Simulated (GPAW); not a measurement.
Wanted: an ASE script for a GPAW 26.7.0 run.

| Item | Value |
| --- | --- |
| Task | single point |
| Functional | PBEsol |
| Potentials or basis | PAW data sets generated in the run's folder for this functional |
| Cutoff | 800 eV |
| Basis | pw |
| k mesh | 9 × 9 × 9 |
| Occupations | gaussian, width 0.02 eV |
| Spin | no spin polarisation |
| Maxiter | 150 |

The structure of Cu3O2 lies in Cu3O2.xyz:

```xyz
5
Lattice="-2.0229820000 2.0229820000 3.6736170000 2.0229820000 -2.0229820000 3.6736170000 2.0229820000 2.0229820000 -3.6736170000" Properties=species:S:1:pos:R:3 pbc="T T T"
Cu     0.0000000000      0.0000000000      0.0000000000
Cu     0.0000000000      2.0229820000      1.8368085000
Cu     2.0229820000      0.0000000000      1.8368085000
O      0.0000000000      2.0229820000      0.0000000000
O      2.0229820000      0.0000000000      0.0000000000
```

The cell comes from a database or a generator and needn't be the stable form of this composition.

One way to write it, as run:

run.py

```python
from ase.dft.bandgap import bandgap
from ase.io import read, write
from ase.units import GPa
from gpaw import GPAW, PW, setup_paths

setup_paths.insert(0, '.')

atoms = read('Cu3O2.xyz')

calc = GPAW(mode=PW(800),
            xc='PBEsol',
            kpts={'size': (9, 9, 9), 'gamma': True},
            occupations={'name': 'methfessel-paxton', 'order': 0, 'width': 0.02},
            nbands=42,
            convergence={'density': 1e-05, 'energy': 1e-05},
            maxiter=150,
            txt='gpaw.txt')
atoms.calc = calc
energy = atoms.get_potential_energy()
forces = atoms.get_forces()
stress = atoms.get_stress()
calc.write('gs.gpw')
write('result.traj', atoms)
print(f'Energy: {energy:.6f} eV')
print('Forces (eV/A):')
print(forces.round(4))
print('Stress (GPa):', (stress / GPa).round(3))
print('Fermi level:', round(calc.get_fermi_level(), 4), 'eV')
print(f'Gap: {bandgap(calc)[0]:.4f} eV, direct: {bandgap(calc, direct=True)[0]:.4f} eV')
```

Potentials or basis: PAW data sets generated in the run's folder for this functional, pw.

The run is started by

```sh
$ gpaw-setup -f PBEsol Cu O
$ OMP_NUM_THREADS=1 python run.py
```

It gave:

```yaml
Pressure: -3.9 GPa
Band_gap_on_the_k_mesh: none (metal or under the smearing width)
```

Caveat: with this Cu data set, volumes or pressures lay over 1.5 % or 2 GPa off other programs in two to four cells of ten; an odd number of electrons without spin polarisation forces a metal; a magnetic or distorted state may lie lower; the run has no spin polarisation; semilocal functionals often make such compounds metallic where correlation or magnetic order opens a gap, which also shifts bond lengths.

Wall time 3.2 min on 1 thread of Arm Neoverse V2 (shared host), peak memory 0.39 GiB.
